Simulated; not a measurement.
**TaCo (Pm-3m): fixed-spin-moment curve**

Wanted for TaCo (Pm-3m): a fixed-spin-moment curve.

All numbers are computed with the Python package of the program. Level of theory: DFT LDA, plane waves, PAW.

## Step 1: Starting point

Symmetry: Pm-3m, No. 221, cubic system. Conventional cell: a = 3.068 Å, b = 3.068 Å, c = 3.068 Å, α = 90.00°, β = 90.00°, γ = 90.00°. Ta (site symmetry m-3m) is surrounded by 8 Co at 2.66 Å. Co (site symmetry m-3m) is surrounded by 8 Ta at 2.66 Å.

No structure file is read: the coordinates are typed or built in the script.

## Step 2: The code

Input file run_fsm.py:

```python
"""Energy of TaCo against a locked total moment."""

import dft as az

params = {
    "k_density": 5.1,
    "cutoff": 420,
    "occupations": "fermi_dirac",
    "width_ev": 0.1,
    "xc": "lda",
}

taco = (
    az.Lattice.cubic(3.068399)
    .space_group(221)
    .atom("Ta", [0.0, 0.0, 0.0])
    .atom("Co", [0.5, 0.5, 0.5])
)

base = taco.calculation()
base = base.kpoints(density=params["k_density"]).basis(params["cutoff"])
base = base.occupations(params["occupations"], width=params["width_ev"])
base = base.functional(params["xc"])
# a hard lock holds the total moment, with one Fermi level a spin
rows = []
for total in [0.0, 0.8, 1.5, 2.2, 3.0]:
    r = base.spin("collinear", total=total, lock="hard").run().report
    up, down = r["spin_fermi_energies_ev"]
    rows.append((total, r["free_energy_ev"], up - down, r["absolute_magnetization_mub"]))
reference = rows[0][1]
rows = [(m, 1000 * (e - reference), split, size) for m, e, split, size in rows]
lines = [",".join(["total muB", "F - F(0) meV", "EF up - down eV", "absolute muB"])] + [",".join(f"{v:.4f}" if isinstance(v, float) else str(v) for v in row) for row in rows]
print("\n".join(lines))
with open("fsm.csv", "w") as handle:
    handle.write("\n".join(lines) + "\n")
best = min(rows, key=lambda row: row[1])
print(f"lowest at {best[0]} muB per cell, {best[1]:.1f} meV against the first point")
```

## Step 3: What the engine is handed

The package turns the script's settings into the engine's input (first run):

```yaml
crystal:
  lattice:
    bravais: cubic
    a: 3.068399
  space_group: 221
  atoms:
    - { symbol: Ta, position: [0.0, 0.0, 0.0] }
    - { symbol: Co, position: [0.5, 0.5, 0.5] }
basis:
  ecutwfc: 420.0
kpoints:
  mp_grid:
    kspacing: 0.19607843137254904
hamiltonian:
  xc: lda
magnetization:
  spin_polarized: true
  initial_magnetization: 0.0
  spin_locking:
    lock_magnetization: hard
scf:
  occupations:
    method: fermi_dirac
    width: 0.1
```

## Step 4: Launch

Started as:

```
python run_fsm.py
```

The log of the run:

```text
RunWarning: this spin-polarised run has no starting moment large enough to seed its density, and nothing else in its deck makes the two spin channels differ, so an SCF from that start keeps the magnetisation at zero until it first converges, unless a state [...]
total muB,F - F(0) meV,EF up - down eV,absolute muB
0.0000,0.0000,0.0000,0.0000
0.8000,6.1902,0.0456,0.8057
1.5000,41.3056,0.1824,1.5047
2.2000,223.6248,1.1083,2.2000
3.0000,865.4395,1.9689,3.0000
lowest at 0.0 muB per cell, 0.0 meV against the first point
```

(Warnings from the package without file and line, shortened.)

Run time: 26 s. Hardware: 1 thread of Intel Xeon at 2.70GHz, shared host; peak memory 0.46 GiB.

## Step 5: Inputs of later runs

The engine's inputs for some of the other runs:

Run 3, against run 1:

```diff
@@ -18 +18 @@
-  initial_magnetization: 0.0
+  initial_magnetization: 1.5
```

Run 4, against run 1:

```diff
@@ -18 +18 @@
-  initial_magnetization: 0.0
+  initial_magnetization: 2.2
```

Run 5, against run 1:

```diff
@@ -18 +18 @@
-  initial_magnetization: 0.0
+  initial_magnetization: 3.0
```

## Step 6: What each run gave

From the records of these 5 runs:

| run | total moment held (μB) | energy from run 1 (meV/atom) | moment (μB/cell) | SCF cycles | CPU time (s) |
| --- | --- | --- | --- | --- | --- |
| 1 | 0.0 | 0.00 | 0.00 | 10 | 6.4 |
| 2 | 0.8 | 3.10 | 0.80 | 12 | 4.5 |
| 3 | 1.5 | 20.65 | 1.50 | 11 | 3.7 |
| 4 | 2.2 | 111.81 | 2.20 | 11 | 4.2 |
| 5 | 3.0 | 432.72 | 3.00 | 11 | 4.3 |

Energies are free energies F = E - TS of the smeared occupations. 

## Step 7: What came out

| quantity | value |
| --- | --- |
| runs compared | 5 |
| range of energy | 432.72 meV/atom |
| lowest point, total moment held (μB) | 0.0 |

The lowest point lies at 0 μB a cell, the first of the scan; at 3 μB the energy is 865 meV above the lowest. Caveats:
- Spin-orbit coupling, which matters for elements this heavy, is left out.
- This cell is a computed structure, which may not be the phase found in nature.
- Only points where the Fermi levels of the two spins meet (minima, maxima and zero moment) are free solutions; a shallow minimum can lie between the points.
